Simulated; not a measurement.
# CH₄BCl₃O: single points with varied inputs, part 2 of 2

Gaussian basis; the settings change from run to run. The steps go on from the part before.

## 8. SPW92/pcseg-2

Options: density fitting with def2-universal-jkfit.

in.yaml

```yaml
crystal:
  periodic: [false, false, false]
  atoms:
    - {symbol: C, position_ang: [0.299028, -1.015161, 0.849934]}
    - {symbol: O, position_ang: [0.668761, 0.087910, -0.008439]}
    - {symbol: B, position_ang: [-0.469584, 1.011780, -0.672845]}
    - {symbol: Cl, position_ang: [-1.618340, -0.116215, -1.525668]}
    - {symbol: Cl, position_ang: [0.512645, 2.026915, -1.814162]}
    - {symbol: Cl, position_ang: [-1.214582, 1.903255, 0.708405]}
    - {symbol: H, position_ang: [1.213667, -1.410092, 1.286931]}
    - {symbol: H, position_ang: [-0.239945, -1.767150, 0.276451]}
    - {symbol: H, position_ang: [-0.340254, -0.589110, 1.617860]}
    - {symbol: H, position_ang: [1.271605, -0.183433, -0.715566]}
basis:
  gaussian: {orbitals: pcseg-2, fitting: {mean_field: def2-universal-jkfit}}
hamiltonian: {xc: {name: SPW92}}
output: {forces: true}
```

Run with:

```console
dft run in.yaml --threads 4 --pin off --events-out ev --progress --plain --max-ram 10444MiB
```

Standard output:

```text
Functional definition: SPW92
  name "SPW92"
  cite "Dirac, Proc. Camb. Phil. Soc. 26, 376 (1930) doi:10.1017/S0305004100016108"
  cite "Slater, Phys. Rev. 81, 385 (1951) doi:10.1103/PhysRev.81.385"
  cite "Perdew & Wang, Phys. Rev. B 45, 13244 (1992) doi:10.1103/PhysRevB.45.13244"
  exchange = slater_x
  correlation = pw_c
683 factors; integrals over basis functions are off by at most 1.0e0 eV
mean field evaluation 1: about -41239.3383 eV, gradient 6.0e1 eV
mean field evaluation 2: about -41224.8578 eV, gradient 1.0e2 eV
mean field evaluation 4: about -41246.8959 eV, gradient 5.6e0 eV
mean field evaluation 8: about -41246.9576 eV, gradient 1.2e-1 eV
mean field -41246.95760566 eV, -1515.7977338159 hartree, gradient 7.7e-5 eV, S^2 0.000000; 0 other end points of the search recorded, 0 dependent functions left out
the calculation of the forces begins
reference -41246.95764744 eV, -1515.7977353513 hartree; 37, 37 occupied and 211, 211 virtual orbitals, 683 factors
Total energy: -41246.95764744 eV, -1515.7977353513 hartree
Atom 0 at     0.299028    -1.015161     0.849934 Å, force     0.165363     0.384987    -0.349677 eV/Å
Atom 1 at     0.668761     0.087910    -0.008439 Å, force    -0.574969     0.172130     0.453599 eV/Å
Atom 2 at    -0.469584     1.011780    -0.672845 Å, force     0.030677    -0.041710     0.050373 eV/Å
Atom 3 at    -1.618340    -0.116215    -1.525668 Å, force     0.153343     0.075877     0.131778 eV/Å
Atom 4 at     0.512645     2.026915    -1.814162 Å, force    -0.069395    -0.163254     0.149167 eV/Å
Atom 5 at    -1.214582     1.903255     0.708405 Å, force     0.109928    -0.157527    -0.130508 eV/Å
Atom 6 at     1.213667    -1.410092     1.286931 Å, force     0.257678    -0.114893     0.144552 eV/Å
Atom 7 at    -0.239945    -1.767150     0.276451 Å, force    -0.219919    -0.238791    -0.203533 eV/Å
Atom 8 at    -0.340254    -0.589110     1.617860 Å, force    -0.240613     0.185535     0.254418 eV/Å
Atom 9 at     1.271605    -0.183433    -0.715566 Å, force     0.387906    -0.102354    -0.500170 eV/Å
Dipole moment:     0.661753    -0.885678     0.432102 e Å
```

Wall time 1.3 s (4 threads of Intel Xeon Platinum 8488C, shared host).

Largest force 0.752 eV/Å, dipole 5.70 D.

## 9. B3LYP/6-31G

Set apart from the defaults: D4 dispersion.

in.yaml, as its differences from that of step 8:

```diff
@@ -14,4 +14,4 @@
 basis:
-  gaussian: {orbitals: pcseg-2, fitting: {mean_field: def2-universal-jkfit}}
-hamiltonian: {xc: {name: SPW92}}
+  gaussian: {orbitals: 6-31G}
+hamiltonian: {xc: {name: B3LYP}, dispersion: d4}
 output: {forces: true}
```

Same command.

Standard output:

```text
Functional definition: B3LYP
  name "B3LYP"
  cite "Stephens, Devlin, Chabalowski & Frisch, J. Phys. Chem. 98, 11623 (1994) doi:10.1021/j100096a001"
  cite "Becke, Phys. Rev. A 38, 3098 (1988) doi:10.1103/PhysRevA.38.3098"
  cite "Lee, Yang & Parr, Phys. Rev. B 37, 785 (1988) doi:10.1103/PhysRevB.37.785"
  cite "Vosko, Wilk & Nusair, Can. J. Phys. 58, 1200 (1980) doi:10.1139/p80-159"
  parameter a0 = 0.2
  parameter ax = 0.72
  parameter ac = 0.81
  exchange = (1 - a0 - ax)*slater_x + ax*b88_x + a0*exact_x
  correlation = (1 - ac)*vwn_rpa_c + ac*lyp_c
876 factors; integrals over basis functions are off by at most 1.8e-4 eV
mean field evaluation 1: about -41390.9414 eV, gradient 3.5e1 eV
mean field evaluation 2: about -41390.1672 eV, gradient 4.2e1 eV
mean field evaluation 4: about -41393.7680 eV, gradient 1.5e0 eV
mean field evaluation 8: about -41393.9453 eV, gradient 5.5e-2 eV
mean field -41393.94527117 eV, -1521.1994308916 hartree, gradient 5.6e-5 eV, S^2 0.000000; 0 other end points of the search recorded, 0 dependent functions left out
the calculation of the forces begins
reference -41393.94549850 eV, -1521.1994392459 hartree; 37, 37 occupied and 37, 37 virtual orbitals, 876 factors
Total energy: -41394.45725969 eV, -1521.2182461229 hartree
Atom 0 at     0.299028    -1.015161     0.849934 Å, force    -0.232766    -0.814231     0.960125 eV/Å
Atom 1 at     0.668761     0.087910    -0.008439 Å, force    -0.027312     0.349094    -0.593793 eV/Å
Atom 2 at    -0.469584     1.011780    -0.672845 Å, force     0.139759     0.131460     0.297873 eV/Å
Atom 3 at    -1.618340    -0.116215    -1.525668 Å, force    -0.754059    -0.809902    -0.581047 eV/Å
Atom 4 at     0.512645     2.026915    -1.814162 Å, force     0.697452     0.684367    -0.776678 eV/Å
Atom 5 at    -1.214582     1.903255     0.708405 Å, force    -0.485010     0.588035     0.936755 eV/Å
Atom 6 at     1.213667    -1.410092     1.286931 Å, force     0.020263    -0.039585     0.058013 eV/Å
Atom 7 at    -0.239945    -1.767150     0.276451 Å, force    -0.038776    -0.072880     0.003833 eV/Å
Atom 8 at    -0.340254    -0.589110     1.617860 Å, force    -0.015813    -0.031544     0.058685 eV/Å
Atom 9 at     1.271605    -0.183433    -0.715566 Å, force     0.696261     0.015186    -0.363766 eV/Å
Dipole moment:     0.740642    -1.058529     0.472782 e Å
```

Run time: 1.2 s. Hardware: 4 threads of Intel Xeon Platinum 8488C, shared host.

Largest force 1.280 eV/Å, dipole 6.61 D.

## 10. PBE0-DH/6-31G*

Options: charge +1, multiplicity 2, atoms shaken by 0.08 Å, finite nuclei, high accuracy.

in.yaml

```yaml
crystal:
  periodic: [false, false, false]
  atoms:
    - {symbol: C, position_ang: [0.169728, -1.067942, 0.868514]}
    - {symbol: O, position_ang: [0.612876, -0.056356, -0.066686]}
    - {symbol: B, position_ang: [-0.433679, 0.829962, -0.520705]}
    - {symbol: Cl, position_ang: [-1.591723, -0.153707, -1.530498]}
    - {symbol: Cl, position_ang: [0.571319, 2.132244, -1.913017]}
    - {symbol: Cl, position_ang: [-1.216496, 1.914178, 0.669260]}
    - {symbol: H, position_ang: [1.216577, -1.319690, 1.321639]}
    - {symbol: H, position_ang: [-0.217885, -1.858762, 0.241906]}
    - {symbol: H, position_ang: [-0.287456, -0.634526, 1.689176]}
    - {symbol: H, position_ang: [1.247669, -0.108128, -0.704392]}
basis:
  gaussian: {orbitals: "6-31G*", nuclear_model: gaussian}
total_charge: 1
magnetization: {spin_polarized: true, initial_magnetization: 1}
hamiltonian: {xc: {name: PBE0-DH}}
accuracy: high
output: {forces: true}
```

Same command.

Standard output:

```text
Functional definition: PBE0-DH
  name "PBE0-DH"
  cite "Brémond & Adamo, J. Chem. Phys. 135, 024106 (2011) doi:10.1063/1.3604569"
  cite "Perdew, Burke & Ernzerhof, Phys. Rev. Lett. 77, 3865 (1996) doi:10.1103/PhysRevLett.77.3865"
  parameter a = 1/2
  parameter c = 1/8
  exchange = (1 - a)*pbe_x + a*exact_x
  correlation = (1 - c)*pbe_c + c*(mp2_os + mp2_ss)
2442 factors; integrals over basis functions are off by at most 5.4e-9 eV
mean field evaluation 1: about -41358.3960 eV, gradient 2.7e1 eV
mean field evaluation 2: about -41358.4498 eV, gradient 2.7e1 eV
mean field evaluation 4: about -41361.3046 eV, gradient 3.3e0 eV
mean field evaluation 8: about -41361.4019 eV, gradient 5.9e-1 eV
mean field evaluation 16: about -41361.4280 eV, gradient 5.7e-2 eV
mean field evaluation 32: about -41361.4317 eV, gradient 9.7e-4 eV
mean field evaluation 64: about -41361.3700 eV, gradient 2.2e-1 eV
mean field -41361.43172458 eV, -1520.0045800930 hartree, gradient 7.5e-8 eV, S^2 0.754884; 6 other end points of the search recorded, 0 dependent functions left out
18 core orbitals not correlated: weight in the atoms' cores, before any rotation towards them, 1.000 or more for the frozen orbitals, at most 0.000 for the correlated occupied ones
reference -41361.43172605 eV, -1520.0045801471 hartree; 19, 18 occupied and 73, 74 virtual orbitals, 2442 factors
second order -25.91552400 eV of doubles, -0.00000000 eV of singles
the calculation of the forces begins
Total energy: -41364.67116655 eV, -1520.1236273897 hartree
Atom 0 at     0.169728    -1.067942     0.868514 Å, force     5.853453    -2.558110    -0.341532 eV/Å
Atom 1 at     0.612876    -0.056356    -0.066686 Å, force    -3.273782     3.181880     2.858574 eV/Å
Atom 2 at    -0.433679     0.829962    -0.520705 Å, force    -2.604265     1.062617    -0.725180 eV/Å
Atom 3 at    -1.591723    -0.153707    -1.530498 Å, force     0.722971     0.944841    -0.051350 eV/Å
Atom 4 at     0.571319     2.132244    -1.913017 Å, force    -0.619256    -0.840072     0.631495 eV/Å
Atom 5 at    -1.216496     1.914178     0.669260 Å, force     0.945043    -0.587088    -0.639641 eV/Å
Atom 6 at     1.216577    -1.319690     1.321639 Å, force    -2.132337    -0.455080    -0.774255 eV/Å
Atom 7 at    -0.217885    -1.858762     0.241906 Å, force    -0.648490    -0.241529     0.737019 eV/Å
Atom 8 at    -0.287456    -0.634526     1.689176 Å, force    -1.912941     1.084894     0.934140 eV/Å
Atom 9 at     1.247669    -0.108128    -0.704392 Å, force     3.669603    -1.592352    -2.629271 eV/Å
Dipole moment:     0.989581    -0.672794     0.228836 e Å
```

Run time: 35 s. Hardware: 4 threads of Intel Xeon Platinum 8488C, shared host; peak memory 0.98 GiB.

Largest force 6.397 eV/Å, ⟨S²⟩ 0.755.

## 11. All runs side by side

```
            level  charge  multiplicity               geometry  functions  energy (eV)   time
 B2PLYP/def2-SVPD       0             1                relaxed        176   -41367.805  3.6 s
   r2SCAN50/6-31G       0             1  relaxed, point charge         74   -41386.462  4.4 s
 r2SCAN50/cc-pVDZ       0             1                relaxed        116   -41392.051  8.5 s
r2SCAN/def2-mTZVP       0             1                 shaken        140   -41392.778  2.2 s
r2SCANh/def2-TZVP       0             1                relaxed        228   -41394.893   18 s
    BLYP/def2-SVP       0             1                 shaken        116   -41373.972  3.5 s
    SPW92/pcseg-2       0             1                relaxed        248   -41246.958  1.3 s
      B3LYP/6-31G       0             1                relaxed         74   -41394.457  1.2 s
   PBE0-DH/6-31G*       1             2                 shaken        110   -41364.671   35 s
```

## 12. Outcome

The summary covers parts 1 to 2.

```
                                         quantity                 value
                                             runs                     9
                                         quickest    B3LYP/6-31G, 1.2 s
                                          slowest  PBE0-DH/6-31G*, 35 s
spread of total energies, same state and geometry              147.9 eV
                  dipole, same state and geometry        5.70 to 6.61 D
```

What this shows: PBE0-DH/6-31G* took 28 times as long as B3LYP/6-31G. The jobs differ in tasks and options as well as level. Total energies at one charge and spin differ by 148 eV between levels, so only differences within one level mean anything. At the PBE0-D4/def2-TZVP geometry and in the same state, runs without warnings or point charges leave forces up to 1.28 eV/Å (B3LYP/6-31G), against 24.0 eV/Å where the atoms were moved. At that geometry and state the dipole changes by 16 % between the lowest and highest value.
